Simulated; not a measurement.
# SnH₂+ (doublet): correlated methods under varied settings at angle H2–Sn1–H3 = 180.0°

What do other methods and options give for SnH₂+ (doublet) at this geometry, and how long do they take?

Method: the settings change from run to run; program: unnamed code, Gaussian basis.

15 further runs of the same task are left out: 9 that didn't finish, 6 set aside as unsound or not needed.

### Step 1. The system

The geometry derives from a PBE0/def2-TZVP stationary point (not a proven minimum). One angle is set to the value named; bond lengths are kept. No spin-orbit coupling is included. Elements past krypton take def2 core potentials.

3 atoms, charge 1, spin multiplicity 2.

Atoms are counted from 1 here; the program's logs count them from 0.

Bond lengths: Sn1–H2 1.655 Å, Sn1–H3 1.655 Å. Angles: H2–Sn1–H3 180.0°.

### Step 2. HF/def2-SVP

in.yaml

```yaml
crystal:
  periodic: [false, false, false]
  atoms:
    - {symbol: Sn, position_ang: [0.000000, 0.000000, 0.000000]}
    - {symbol: H, position_ang: [0.000000, 0.000000, -1.655400]}
    - {symbol: H, position_ang: [0.000000, 0.000000, 1.655400]}
basis:
  gaussian: {orbitals: def2-SVP}
total_charge: 1
magnetization: {spin_polarized: false, initial_magnetization: 1}
hamiltonian: {xc: hf}
output: {orbitals: {seedname: orbitals}}
```

Run with:

```sh
dft run in.yaml --threads 1 --pin off --events-out ev --progress --plain --max-ram 2393MiB
```

Output:

```text
Functional definition: HF
  name "HF"
  cite "Fock, Z. Phys. 61, 126 (1930) doi:10.1007/BF01340294"
  parent pbe
  exchange = exact_x
  correlation = 0
444 factors; integrals over basis functions are off by at most 5.2e-4 eV
mean field evaluation 1: about -5826.9379 eV, gradient 6.3e0 eV
mean field evaluation 2: about -5826.9411 eV, gradient 6.3e0 eV
mean field evaluation 4: about -5827.1879 eV, gradient 1.8e-1 eV
mean field evaluation 8: about -5827.1879 eV, gradient 2.9e-4 eV
mean field evaluation 16: about -5827.1375 eV, gradient 7.5e-1 eV
mean field evaluation 32: about -5827.1687 eV, gradient 1.6e0 eV
mean field -5827.18785520 eV, -214.1452038688 hartree, gradient 1.6e-5 eV, S^2 0.750000; 0 other end points of the search recorded, 0 dependent functions left out
reference -5827.18785520 eV, -214.1452038688 hartree; 12, 11 occupied and 24, 25 virtual orbitals, 444 factors
Total energy: -5827.18785520 eV, -214.1452038688 hartree
```

Wall time 0.58 s (1 thread of AMD EPYC, shared host).

### Step 3. CASCI(3,3)/def2-SVP

in.yaml, as its differences from that of step 2:

```diff
@@ -10,3 +10,2 @@
 magnetization: {spin_polarized: false, initial_magnetization: 1}
-hamiltonian: {xc: hf}
-output: {orbitals: {seedname: orbitals}}
+correlation: {active_space: {window: {electrons: 3, orbitals: 3}, fixed_orbitals: true, states: [{multiplicity: 2, weights: [1, 0.5]}]}}
```

Same command.

Output:

```text
Functional definition: HF
  name "HF"
  cite "Fock, Z. Phys. 61, 126 (1930) doi:10.1007/BF01340294"
  parent pbe
  exchange = exact_x
  correlation = 0
763 factors; integrals over basis functions are off by at most 1.5e-7 eV
mean field evaluation 1: about -5826.9366 eV, gradient 6.3e0 eV
mean field evaluation 2: about -5826.9408 eV, gradient 6.3e0 eV
mean field evaluation 4: about -5827.1880 eV, gradient 1.8e-1 eV
mean field evaluation 8: about -5827.1879 eV, gradient 2.9e-4 eV
mean field evaluation 16: about -5827.1879 eV, gradient 1.8e-6 eV
mean field -5827.18790580 eV, -214.1452057285 hartree, gradient 5.5e-7 eV, S^2 0.750000; 4 other end points of the search recorded, 0 dependent functions left out
reference -5827.18790580 eV, -214.1452057285 hartree; 12, 11 occupied and 24, 25 virtual orbitals, 763 factors
state -5827.19252630 eV, -214.1453755287 hartree
state -5826.97830925 eV, -214.1375031970 hartree
Total energy: -5827.12112062 eV, -214.1427514181 hartree
```

It took 1 s on 1 thread of AMD EPYC, shared host.

From the report: 2 determinants; active occupations (of the averaged states) 2.00, 0.67, 0.33.

### Step 4. CASSCF(1,6)/def2-SVP

in.yaml, as its differences from that of step 3:

```diff
@@ -10,2 +10,5 @@
 magnetization: {spin_polarized: false, initial_magnetization: 1}
-correlation: {active_space: {window: {electrons: 3, orbitals: 3}, fixed_orbitals: true, states: [{multiplicity: 2, weights: [1, 0.5]}]}}
+hamiltonian: {pseudopotentials: {relativity: scalar}}
+correlation: {active_space: {window: {electrons: 1, orbitals: 6}, states: [{multiplicity: 2, weights: [1, 1, 1, 1]}]}}
+accuracy: high
+output: {forces: true}
```

Same command.

Output, cut to the lines that bear on the results:

```text
Functional definition: HF
  name "HF"
  cite "Fock, Z. Phys. 61, 126 (1930) doi:10.1007/BF01340294"
  parent pbe
[...]
811 factors; integrals over basis functions are off by at most 2.9e-9 eV
[...]
mean field -5827.18819940 eV, -214.1452165178 hartree, gradient 2.8e-8 eV, S^2 0.750000; 4 other end points of the search recorded, 0 dependent functions left out
reference -5827.18819940 eV, -214.1452165178 hartree; 12, 11 occupied and 24, 25 virtual orbitals, 811 factors
state -5827.17617935 eV, -214.1447747894 hartree
state -5827.17617935 eV, -214.1447747894 hartree
state -5825.49120588 eV, -214.0828531563 hartree
state -5818.99494171 eV, -213.8441198516 hartree
[...]
Total energy: -5824.70962658 eV, -214.0541306466 hartree
Relativity: scalar
Atom 0 at     0.000000     0.000000     0.000000 Å, force     0.000000    -0.000000     0.000000 eV/Å
Atom 1 at     0.000000     0.000000    -1.655400 Å, force    -0.000000     0.000000    -0.658812 eV/Å
Atom 2 at     0.000000     0.000000     1.655400 Å, force    -0.000000     0.000000     0.658812 eV/Å
Dipole moment:     0.000000    -0.000000    -0.000000 e Å
```

Run time: 2.6 s. Hardware: 1 thread of AMD EPYC, shared host.

From the report: 6 determinants; active occupations (of the averaged states) 0.25, 0.25, 0.25, 0.25, 0.00, 0.00.

### Step 5. CCSDT(Q) on UHF/def2-SVPD

in.yaml

```yaml
crystal:
  periodic: [false, false, false]
  atoms:
    - {symbol: Sn, position_ang: [0.000000, 0.000000, 0.000000]}
    - {symbol: H, position_ang: [0.000000, 0.000000, -1.655400]}
    - {symbol: H, position_ang: [0.000000, 0.000000, 1.655400]}
basis:
  gaussian: {orbitals: def2-SVPD}
total_charge: 1
magnetization: {spin_polarized: true, initial_magnetization: 1}
correlation: {method: ccsdt_q, electrons: outside_noble_gas}
scf: {omitted_lower_state_checks: [cluster_reference]}
```

Same command.

Output, cut to the lines that bear on the results:

```text
Functional definition: HF
  name "HF"
  cite "Fock, Z. Phys. 61, 126 (1930) doi:10.1007/BF01340294"
  parent pbe
[...]
973 factors; integrals over basis functions are off by at most 1.9e-7 eV
[...]
mean field -5827.32339893 eV, -214.1501850092 hartree, gradient 1.4e-6 eV, S^2 0.774895; 4 other end points of the search recorded, 0 dependent functions left out
9 core orbitals not correlated: weight in the atoms' cores, before any rotation towards them, 0.998 or more for the frozen orbitals, at most 0.002 for the correlated occupied ones
reference -5827.32339893 eV, -214.1501850092 hartree; 3, 2 occupied and 36, 37 virtual orbitals, 973 factors
second order -1.57528978 eV of doubles, -0.00000000 eV of singles
cycle   1  -1.93467396 eV  change   -3.6e-1 eV  update   5.8e-2
[...]
cycle  13  -2.18833894 eV  change    3.2e-7 eV  update   2.3e-7
perturbative correction -0.00099990 eV, -0.0000367455 hartree
Total energy: -5829.51273777 eV, -214.2306417274 hartree
Checks for a lower state left out: cluster_reference
```

Wall time 13 s (1 thread of AMD EPYC, shared host).

From the report: ⟨S²⟩ of the determinant 0.775 (pure doublet: 0.75); correlation -2.1893 eV; T1 0.018; largest double amplitude 0.12.

### Step 6. CCSDT(Q)/B on UHF/def2-SVP

in.yaml

```yaml
crystal:
  periodic: [false, false, false]
  atoms:
    - {symbol: Sn, position_ang: [0.000000, 0.000000, 0.000000]}
    - {symbol: H, position_ang: [0.000000, 0.000000, -1.655400]}
    - {symbol: H, position_ang: [0.000000, 0.000000, 1.655400]}
basis:
  gaussian: {orbitals: def2-SVP, point_charges: [{charge: 0.50, position_ang: [3.788, 0.217, 0.693]}]}
total_charge: 1
magnetization: {spin_polarized: true, initial_magnetization: 1}
correlation: {method: ccsdt_q_b, electrons: outside_noble_gas}
scf: {lower_state_search: off}
```

Same command.

Output, cut to the lines that bear on the results:

```text
Functional definition: HF
  name "HF"
  cite "Fock, Z. Phys. 61, 126 (1930) doi:10.1007/BF01340294"
  parent pbe
[...]
763 factors; integrals over basis functions are off by at most 1.5e-7 eV
[...]
mean field -5825.61740364 eV, -214.0874908384 hartree, gradient 3.7e-6 eV, S^2 0.772270; 0 other end points of the search recorded, 0 dependent functions left out
9 core orbitals not correlated: weight in the atoms' cores, before any rotation towards them, 0.998 or more for the frozen orbitals, at most 0.002 for the correlated occupied ones
reference -5825.61740364 eV, -214.0874908384 hartree; 3, 2 occupied and 24, 25 virtual orbitals, 763 factors
second order -1.52105663 eV of doubles, -0.00000000 eV of singles
cycle   1  -1.87013311 eV  change   -3.5e-1 eV  update   5.6e-2
[...]
cycle  16  -2.11498855 eV  change   -1.8e-7 eV  update   2.5e-7
perturbative correction -0.00088994 eV, -0.0000327046 hartree
Total energy: -5827.73328213 eV, -214.1652479387 hartree
Checks for a lower state left out: stability, starts, cluster_reference, orbital_swaps, neighbouring_geometries, increment
```

Wall time 3.4 s (1 thread of AMD EPYC, shared host).

From the report: ⟨S²⟩ of the determinant 0.772 (pure doublet: 0.75); correlation -2.1159 eV; T1 0.018; largest double amplitude 0.12.

### Step 7. NEVPT2(5,3)/def2-SVP

in.yaml

```yaml
crystal:
  periodic: [false, false, false]
  atoms:
    - {symbol: Sn, position_ang: [0.000000, 0.000000, 0.000000]}
    - {symbol: H, position_ang: [0.000000, 0.000000, -1.655400]}
    - {symbol: H, position_ang: [0.000000, 0.000000, 1.655400]}
basis:
  gaussian: {orbitals: def2-SVP}
total_charge: 1
magnetization: {spin_polarized: false, initial_magnetization: 1}
correlation: {method: sc_nevpt2, electrons: outside_noble_gas, active_space: {window: {electrons: 5, orbitals: 3}}}
accuracy: high
```

The command is unchanged.

Output:

```text
Functional definition: HF
  name "HF"
  cite "Fock, Z. Phys. 61, 126 (1930) doi:10.1007/BF01340294"
  parent pbe
  exchange = exact_x
  correlation = 0
811 factors; integrals over basis functions are off by at most 2.9e-9 eV
mean field evaluation 1: about -5826.9188 eV, gradient 6.3e0 eV
mean field evaluation 2: about -5826.9389 eV, gradient 6.3e0 eV
mean field evaluation 4: about -5827.1881 eV, gradient 1.9e-1 eV
mean field evaluation 8: about -5827.1879 eV, gradient 4.8e-4 eV
mean field evaluation 16: about -5827.1878 eV, gradient 1.5e-1 eV
mean field evaluation 32: about -5827.1532 eV, gradient 7.3e-1 eV
mean field -5827.18790582 eV, -214.1452057290 hartree, gradient 2.8e-8 eV, S^2 0.750000; 4 other end points of the search recorded, 0 dependent functions left out
reference -5827.18790582 eV, -214.1452057290 hartree; 12, 11 occupied and 24, 25 virtual orbitals, 811 factors
state -5827.18790582 eV, -214.1452057290 hartree
state -5827.18790582 eV, -214.1452057290 hartree; corrected -5828.57158363 eV, -214.1960549508 hartree
Total energy: -5828.57158363 eV, -214.1960549508 hartree
```

Wall time 2.5 s (1 thread of AMD EPYC, shared host).

From the report: 1 determinant; active occupations 2.00, 2.00, 1.00.

### Step 8. NEVPT4(SD)(5,4)/def2-SVP

in.yaml, as its differences from that of step 7:

```diff
@@ -10,3 +10,2 @@
 magnetization: {spin_polarized: false, initial_magnetization: 1}
-correlation: {method: sc_nevpt2, electrons: outside_noble_gas, active_space: {window: {electrons: 5, orbitals: 3}}}
-accuracy: high
+correlation: {method: fic_nevpt4_sd, electrons: outside_noble_gas, active_space: {window: {electrons: 5, orbitals: 4}, states: [{multiplicity: 2, weights: [0.5, 0.5]}]}}
```

Launched as before.

Output:

```text
Functional definition: HF
  name "HF"
  cite "Fock, Z. Phys. 61, 126 (1930) doi:10.1007/BF01340294"
  parent pbe
  exchange = exact_x
  correlation = 0
763 factors; integrals over basis functions are off by at most 1.5e-7 eV
mean field evaluation 1: about -5826.9366 eV, gradient 6.3e0 eV
mean field evaluation 2: about -5826.9408 eV, gradient 6.3e0 eV
mean field evaluation 4: about -5827.1880 eV, gradient 1.8e-1 eV
mean field evaluation 8: about -5827.1879 eV, gradient 2.9e-4 eV
mean field evaluation 16: about -5827.1879 eV, gradient 1.8e-6 eV
mean field -5827.18790580 eV, -214.1452057285 hartree, gradient 5.5e-7 eV, S^2 0.750000; 4 other end points of the search recorded, 0 dependent functions left out
reference -5827.18790580 eV, -214.1452057285 hartree; 12, 11 occupied and 24, 25 virtual orbitals, 763 factors
state -5827.26269259 eV, -214.1479540921 hartree
state -5827.26269259 eV, -214.1479540921 hartree
state -5827.26269259 eV, -214.1479540921 hartree; corrected -5829.27498508 eV, -214.2219044771 hartree
state -5827.26269259 eV, -214.1479540921 hartree; corrected -5829.27498508 eV, -214.2219044771 hartree
Total energy: -5829.27498508 eV, -214.2219044771 hartree
```

It took 1.8 s on 1 thread of AMD EPYC, shared host.

From the report: 3 determinants; active occupations (of the averaged states) 2.00, 1.99, 0.50, 0.50.

### Step 9. MP2 on ROHF/def2-SVP

in.yaml, as its differences from that of step 8:

```diff
@@ -10,2 +10,4 @@
 magnetization: {spin_polarized: false, initial_magnetization: 1}
-correlation: {method: fic_nevpt4_sd, electrons: outside_noble_gas, active_space: {window: {electrons: 5, orbitals: 4}, states: [{multiplicity: 2, weights: [0.5, 0.5]}]}}
+correlation: {method: mp2, electrons: outside_noble_gas}
+accuracy: high
+output: {forces: true}
```

Launched as before.

Output, cut to the lines that bear on the results:

```text
Functional definition: HF
  name "HF"
  cite "Fock, Z. Phys. 61, 126 (1930) doi:10.1007/BF01340294"
  parent pbe
[...]
811 factors; integrals over basis functions are off by at most 2.9e-9 eV
[...]
mean field -5827.18790582 eV, -214.1452057290 hartree, gradient 2.8e-8 eV, S^2 0.750000; 4 other end points of the search recorded, 0 dependent functions left out
9 core orbitals not correlated: weight in the atoms' cores, before any rotation towards them, 0.998 or more for the frozen orbitals, at most 0.002 for the correlated occupied ones
reference -5827.18790582 eV, -214.1452057290 hartree; 3, 2 occupied and 24, 25 virtual orbitals, 811 factors
second order -1.57756243 eV of doubles, -0.05283388 eV of singles
[...]
Total energy: -5828.81830213 eV, -214.2051216882 hartree
Atom 0 at     0.000000     0.000000     0.000000 Å, force    -0.000000    -0.000000     0.000000 eV/Å
Atom 1 at     0.000000     0.000000    -1.655400 Å, force     0.000000     0.000000    -0.112536 eV/Å
Atom 2 at     0.000000     0.000000     1.655400 Å, force     0.000000    -0.000000     0.112536 eV/Å
Dipole moment:    -0.000000    -0.000000     0.000000 e Å
```

It took 1.7 s on 1 thread of AMD EPYC, shared host.

### Step 10. CCSD on UHF/def2-SVP

in.yaml, as its differences from that of step 9:

```diff
@@ -9,5 +9,4 @@
 total_charge: 1
-magnetization: {spin_polarized: false, initial_magnetization: 1}
-correlation: {method: mp2, electrons: outside_noble_gas}
-accuracy: high
+magnetization: {spin_polarized: true, initial_magnetization: 1}
+correlation: {method: ccsd, electrons: valence}
 output: {forces: true}
```

Launched as before.

Output, cut to the lines that bear on the results:

```text
Functional definition: HF
  name "HF"
  cite "Fock, Z. Phys. 61, 126 (1930) doi:10.1007/BF01340294"
  parent pbe
[...]
444 factors; integrals over basis functions are off by at most 5.2e-4 eV
[...]
mean field -5827.30915234 eV, -214.1496614565 hartree, gradient 1.6e-6 eV, S^2 0.774872; 3 other end points of the search recorded, 0 dependent functions left out
determinant -5827.30915234 eV, -214.1496614565 hartree, with singles and doubles -5830.06758772 eV, -214.2510320871 hartree
determinant -5825.81247294 eV, -214.0946595031 hartree, with singles and doubles -5828.59653915 eV, -214.1969720493 hartree
4 core orbitals not correlated: weight in the atoms' cores, before any rotation towards them, 1.000 or more for the frozen orbitals, at most 0.000 for the correlated occupied ones
reference -5827.30915234 eV, -214.1496614565 hartree; 8, 7 occupied and 24, 25 virtual orbitals, 444 factors
second order -2.18874840 eV of doubles, -0.00000000 eV of singles
cycle   1  -2.75841022 eV  change    2.5e-5 eV  update   1.9e-4
[...]
cycle   6  -2.75837778 eV  change   -3.3e-6 eV  update   7.0e-7
[...]
Total energy: -5830.06753012 eV, -214.2510299701 hartree
Atom 0 at     0.000000     0.000000     0.000000 Å, force     0.000000    -0.000000    -0.000000 eV/Å
Atom 1 at     0.000000     0.000000    -1.655400 Å, force     0.000000    -0.000000    -0.173481 eV/Å
Atom 2 at     0.000000     0.000000     1.655400 Å, force     0.000000    -0.000000     0.173481 eV/Å
Dipole moment:    -0.000000     0.000000    -0.000000 e Å
```

Wall time 4 s (1 thread of AMD EPYC, shared host).

From the report: ⟨S²⟩ of the determinant 0.775 (pure doublet: 0.75); correlation -2.7584 eV; T1 0.011; largest double amplitude 0.12.

### Step 11. All runs side by side

Where basis and cores are those of an earlier FCI/def2-SVP run (-5829.4175 eV), and the state is the same kind, the miss against it is given.

```
                                                        level         correlated  functions  energy (eV)  from FCI (meV)    time
                                                  HF/def2-SVP                            36   -5827.1879          2229.7  0.58 s
                 CASCI(3,3)/def2-SVP (mean of several states)                            36   -5827.1211                     1 s
CASSCF(1,6)/def2-SVP (mean of several states, relativity set)                            36   -5824.7096                   2.6 s
                                    CCSDT(Q) on UHF/def2-SVPD  outside noble gas         48   -5829.5127                    13 s
           CCSDT(Q)/B on UHF/def2-SVP (beside a point charge)  outside noble gas         36   -5827.7333                   3.4 s
                                         NEVPT2(5,3)/def2-SVP  outside noble gas         36   -5828.5716           846.0   2.5 s
            NEVPT4(SD)(5,4)/def2-SVP (mean of several states)  outside noble gas         36   -5829.2750                   1.8 s
                                         MP2 on ROHF/def2-SVP  outside noble gas         36   -5828.8183           599.2   1.7 s
                                         CCSD on UHF/def2-SVP            valence         36   -5830.0675                     4 s
```

### Step 12. What came out

| quantity | value |
| --- | --- |
| runs | 9 |
| quickest | HF/def2-SVP, 0.58 s |
| slowest | CCSDT(Q) on UHF/def2-SVPD, 13 s |

What this shows: Total energies in different bases, with other cores or another treatment of relativity can't be set against each other. CCSDT(Q) on UHF/def2-SVPD took 22 times as long as HF/def2-SVP; the jobs differ in more than the method. Among the correlated runs with a miss given, it spans +599 to +846 meV. Hartree-Fock, CASSCF and CASCI lack dynamic correlation by design.
